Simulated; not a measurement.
# BAs: stress in a strained cell

Aim: deform BAs (equal xy, yz and zx engineering shear strains of -2 %) and compute stress, forces and field gradients with LAPW, PAW and all-electron datasets made for the crystal.

Method: DFT LDA, scalar-relativistic.

## Step 1: The system as given

It takes space group F-43m (No. 216, cubic). Conventional cell: a = 4.777 Å, b = 4.777 Å, c = 4.777 Å, α = 90.00°, β = 90.00°, γ = 90.00°. B (site symmetry -43m) has 4 As at 2.07 Å as nearest neighbours. Around As (site symmetry -43m) lie 4 B at 2.07 Å.

Coordinates:

```
B As
1.0
     0.00000    2.38850    2.38850
     2.38850    0.00000    2.38850
     2.38850    2.38850    0.00000
B As
1 1
Direct
  0.00000 0.00000 0.00000
  0.75000 0.75000 0.75000
```

Atoms are numbered in the order of the input: B1, As2.

## Step 2: After the deformation

Space group F-43m before, R3m after.

## Step 3: LAPW, all electrons

input.yaml

```yaml
crystal:
  lattice:
    - [-0.04777, 2.364615, 2.364615]
    - [2.364615, -0.04777, 2.364615]
    - [2.364615, 2.364615, -0.04777]
  atoms:
    - { symbol: B, position: [0.0, 0.0, 0.0] }
    - { symbol: As, position: [0.75, 0.75, 0.75] }
kpoints:
  mp_grid: { grid: [13, 13, 13] }
  band_path:
    path:
      - [0.0, 0.0, 0.0]
      - [0.5, 0.5, 0.5]
      - [0.2551801333, 0.5, 0.7448198667]
      - [-0.2551801333, 0.2551801333, 0.5]
      - [0.0, 0.0, 0.5]
      - [0.0, 0.0, 0.0]
      - [-0.3775900666, 0.0, 0.3775900666]
      - [0.0, 0.3775900666, 0.6224099334]
      - [0.0, 0.5, 0.5]
    npoints: 5
scf:
  occupations: { method: fermi_dirac, width: 0.05 }
hamiltonian:
  xc: lda
  pseudopotentials: { kind: all_electron, lapw: { basis_error: 0.0005 } }
output:
  forces: true
  stress: true
  eigenvalues: true
```

The run is started by

```
dft run input.yaml --threads 1 --pin off --max-ram 3072MiB --backend cpu --events-out ev --progress --plain --runs-dir out
```

What it wrote (excerpt; [...] marks lines left out):

```text
LAPW: plane waves up to 9.755 Å⁻¹, error target 5.0e-4 eV per atom; small_component_spin mean_spin; B in spheres of 0.839 Å, 5 of its electrons in bands, Dirac shells []; As in spheres of 1.188 Å, 23 of its electrons in bands, Dirac shells []
[...]
Pseudopotentials: kind: all_electron
Pseudopotential: B, LAPW, valence charge 5, Koelling and Harmon's equation, gaussian nucleus
Pseudopotential: As, LAPW, valence charge 23, Koelling and Harmon's equation, gaussian nucleus
Functional definition: SPW92
[...]
Crystal: 2 atoms, lattice volume = 27.244 Å³
Basis set: ecut = 362.5234942310507 eV, 423 PW (Γ), exchange–correlation at level 2
Bands: 18, of which v1, the nominal top of the filled ones, is band 14 counted from 1 (13 counted from 0)
Symmetry: 6 space group operations
Space group: R3m (ITA 160), of the structure as read, at distance tolerance 3.0e-5 Å
k-points: 231 of 2197 (time reversal used)
[...]
SCF iter   1: F=—  HF=-62112.423021 eV  |F-HF|=—  |Δ(HF+E_count)|=         —  Δρ=7.27e-2  dr2=1.90e0  ethr=6.78e-3  ⟨swp⟩=2.0  Hψ=27372  notcnv=0
[...]
the basis was enlarged: its passes take 115.3 KiB over the memory plan, 1 of 1 planned eigensolver slots
[...]
SCF iter   7: F=-62111.720260 eV  HF=-62111.720260 eV  |F-HF|=8.08e-10  |Δ(HF+E_count)|=   9.52e-8  Δρ=3.22e-6  dr2=1.71e-9  ethr=2.73e-9  ⟨swp⟩=2.0  Hψ=10857  notcnv=0
[...]
NSCF: frozen V_eff on 41 k-points
SCF converged after 7 iterations
Free energy (F): -62111.720260 eV
[...]
E sigma→0 (E₀):  -62111.720260 eV
Entropy (-TS):   -0.000000 eV (-0.000 meV/atom)
Fermi energy:    11.985402 eV
[...]
--- Forces (eV/Å), atoms counted from 1 ---
  atom   1  B      0.15285079     0.15285079     0.15285079
  atom   2  As    -0.15285565    -0.15285565    -0.15285565
[...]
--- Stress (GPa, compression-positive) ---
       -3.691231       3.382901       3.382901
        3.382901      -3.691231       3.382901
        3.382901       3.382901      -3.691231
  P = ⅓ Tr σ = -3.6912 GPa (-36.912 kbar)
--- Band table (eV; the first three rows and the last of 231) ---
  k-point 0: bands = ["-172.9308", "-160.1605", "-116.8510", "-116.8510", "-116.8437", "-24.4357", "-24.4357", "-24.4345", "-24.4115", "-24.4115", "-3.9441", "11.4368", "11.4368", "11.4706", "14.5058", "14.5058", "14.9394", "16.2904"]
[...]
```

Wall time 28 s (1 thread of Intel Xeon 6975P-C (Granite Rapids), shared host); peak memory 0.56 GiB.

Read from it: pressure -3.69 GPa; gap 1.10 eV; largest force 0.265 eV/Å.

## Step 4: PAW on the default files

input.yaml

```yaml
crystal:
  lattice:
    - [-0.04777, 2.364615, 2.364615]
    - [2.364615, -0.04777, 2.364615]
    - [2.364615, 2.364615, -0.04777]
  atoms:
    - { symbol: B, position: [0.0, 0.0, 0.0] }
    - { symbol: As, position: [0.75, 0.75, 0.75] }
kpoints:
  mp_grid: { grid: [13, 13, 13] }
scf:
  occupations: { method: fermi_dirac, width: 0.05 }
hamiltonian:
  xc: lda
  pseudopotentials: { kind: paw }
output:
  forces: true
  stress: true
  eigenvalues: true
  efg: { contact_densities: true }
```

The run is started by

```
dft run input.yaml --threads 1 --pin off --max-ram 3072MiB --backend cpu --events-out ev --progress --plain --runs-dir out
```

What it wrote (excerpt; [...] marks lines left out):

```text
[...]
Pseudopotentials: kind: paw
Pseudopotential: B, paw, valence charge 3, recommended cutoff 420 eV (normal)
Pseudopotential: As, paw, valence charge 15, recommended cutoff 420 eV (normal)
Functional definition: SPW92
[...]
Crystal: 2 atoms, lattice volume = 27.244 Å³
Basis set: ecut = 420 eV, 531 PW (Γ)
Bands: 13, of which v1, the nominal top of the filled ones, is band 9 counted from 1 (8 counted from 0)
Symmetry: 6 space group operations
Space group: R3m (ITA 160), of the structure as read, at distance tolerance 3.0e-5 Å
k-points: 231 of 2197 (time reversal used)
[...]
SCF iter   1: F=—  HF=-4923.507400 eV  |F-HF|=—  |Δ(HF+E_count)|=         —  Δρ=7.17e-3  dr2=1.41e-2  ethr=1.77e-3  ⟨swp⟩=5.5  Hψ=17295  notcnv=0
[...]
--- Forces (eV/Å), atoms counted from 1 ---
  atom   1  B      0.15262765     0.15262765     0.15262765
  atom   2  As    -0.15262748    -0.15262748    -0.15262748
[...]
--- Stress (GPa, compression-positive) ---
       -3.693517       3.383049       3.383049
        3.383049      -3.693517       3.383049
        3.383049       3.383049      -3.693517
  P = ⅓ Tr σ = -3.6935 GPa (-36.935 kbar)
--- PAW observables at the nuclei: V_zz in 10²¹ V/m², potentials from the cell's mean, atoms counted from 1 ---
  atom   1  B  V_zz =    -0.214114   η = 0.0000   by run symmetry: allowed
            electrostatic potential = -326.703118 V   contact ρ = 475.556924 e/Å³
  atom   2  As V_zz =    -2.498988   η = 0.0000   by run symmetry: allowed
            electrostatic potential = -4516.237691 V   contact ρ = 234335.237638 e/Å³
--- Band table (eV; the first three rows and the last of 231) ---
  k-point 0: bands = ["-25.0578", "-25.0578", "-25.0561", "-25.0340", "-25.0340", "-4.5527", "10.8311", "10.8311", "10.8651", "13.8987", "13.8987", "14.3315", "15.6824"]
[...]
```

Wall time 3.8 s (1 thread of Intel Xeon 6975P-C (Granite Rapids), shared host); peak memory 0.44 GiB.

Read from it: pressure -3.69 GPa; gap on the k mesh 1.10 eV (an odd mesh misses the zone boundary); largest force 0.264 eV/Å; Vzz B1 -0.21 (η = 0.00), As2 -2.50 (η = 0.00) (10²¹ V/m²).

## Step 5: Datasets made for this crystal

input.yaml: that of step 4 with these lines changed.

```diff
@@ -14,3 +14,3 @@
   xc: lda
-  pseudopotentials: { kind: paw }
+  pseudopotentials: { kind: all_electron, datasets: crystal }
 output:
```

The run is started by

```
dft run input.yaml --threads 1 --pin off --max-ram 3072MiB --backend cpu --events-out ev --progress --plain --runs-dir out
```

What it wrote (excerpt; [...] marks lines left out):

```text
[...]
Pseudopotentials: kind: all_electron
Pseudopotential: B, paw, valence charge 3, recommended cutoff 260 eV (normal), Koelling and Harmon's equation, gaussian nucleus
Pseudopotential: As, paw, valence charge 15, recommended cutoff 260 eV (normal), Koelling and Harmon's equation, gaussian nucleus
Functional definition: SPW92
[...]
Crystal: 2 atoms, lattice volume = 27.244 Å³
Basis set: ecut = 260 eV, 259 PW (Γ)
Bands: 8, of which v1, the nominal top of the filled ones, is band 4 counted from 1 (3 counted from 0)
Symmetry: 6 space group operations
Space group: R3m (ITA 160), of the structure as read, at distance tolerance 3.0e-5 Å
k-points: 231 of 2197 (time reversal used)
[...]
SCF iter   1: F=—  HF=-62112.217752 eV  |F-HF|=—  |Δ(HF+E_count)|=         —  Δρ=7.57e-2  dr2=1.91e0  ethr=2.60e-2  ⟨swp⟩=3.0  Hψ=12272  notcnv=0
[...]
--- Forces (eV/Å), atoms counted from 1 ---
  atom   1  B      0.15290067     0.15290067     0.15290067
  atom   2  As    -0.15289767    -0.15289767    -0.15289767
[...]
--- Stress (GPa, compression-positive) ---
       -3.692591       3.382968       3.382968
        3.382968      -3.692591       3.382968
        3.382968       3.382968      -3.692591
  P = ⅓ Tr σ = -3.6926 GPa (-36.926 kbar)
  It holds what live shells' own plane waves past their cutoff add
--- PAW observables at the nuclei: V_zz in 10²¹ V/m², potentials from the cell's mean, atoms counted from 1 ---
  atom   1  B  V_zz =    -0.213026   η = 0.0000   by run symmetry: allowed
            electrostatic potential = -324.766744 V   contact ρ = 475.589503 e/Å³
  atom   2  As V_zz =    -2.498937   η = 0.0000   by run symmetry: allowed
            electrostatic potential = -4512.675057 V   contact ρ = 234402.371339 e/Å³
--- Band table (eV; the first three rows and the last of 231) ---
  k-point 0: bands = ["-3.9441", "11.4367", "11.4367", "11.4705", "14.5058", "14.5058"]
[...]
```

Wall time 8.5 s (1 thread of Intel Xeon 6975P-C (Granite Rapids), shared host); peak memory 0.57 GiB.

This run gives: pressure -3.69 GPa; gap on the k mesh 1.10 eV (an odd mesh misses the zone boundary); largest force 0.265 eV/Å; Vzz B1 -0.21 (η = 0.00), As2 -2.50 (η = 0.00) (10²¹ V/m²).

## Step 6: Side by side

Stress (GPa, compression positive):

```tsv
method	xx	yy	zz	yz	xz	xy
LAPW	-3.69	-3.69	-3.69	3.38	3.38	3.38
PAW	-3.69	-3.69	-3.69	3.38	3.38	3.38
crystal datasets	-3.69	-3.69	-3.69	3.38	3.38	3.38
```

Forces (eV/Å):

```tsv
atom	LAPW x	LAPW y	LAPW z	PAW x	PAW y	PAW z	crystal datasets x	crystal datasets y	crystal datasets z
B1	0.153	0.153	0.153	0.153	0.153	0.153	0.153	0.153	0.153
As2	-0.153	-0.153	-0.153	-0.153	-0.153	-0.153	-0.153	-0.153	-0.153
```

```
          method  pressure (GPa)  gap on the k mesh (eV)  largest force (eV/Å)  Vzz B1 (10²¹ V/m²)  Vzz As2 (10²¹ V/m²)  SCF cycles, all passes
            LAPW           -3.69                    1.10                 0.265                   –                    –                       7
             PAW           -3.69                    1.10                 0.264               -0.21                -2.50                       6
crystal datasets           -3.69                    1.10                 0.265               -0.21                -2.50                       7
```

## Step 7: Outcome

| quantity | value |
| --- | --- |
| pressure | LAPW -3.69, PAW -3.69, crystal datasets -3.69 GPa |
| largest shear or deviatoric stress (LAPW) | 3.38 GPa |

In words: The largest part of the stress beyond the pressure is 3.38 GPa in size; the atoms are carried along and not relaxed. No run of the undeformed cell stands beside it, so the pressure holds what the given cell had before the change. PAW: stress within 0.01 GPa of LAPW, forces within 1 meV/Å. Crystal datasets: stress within 0.01 GPa of LAPW, forces within 1 meV/Å.
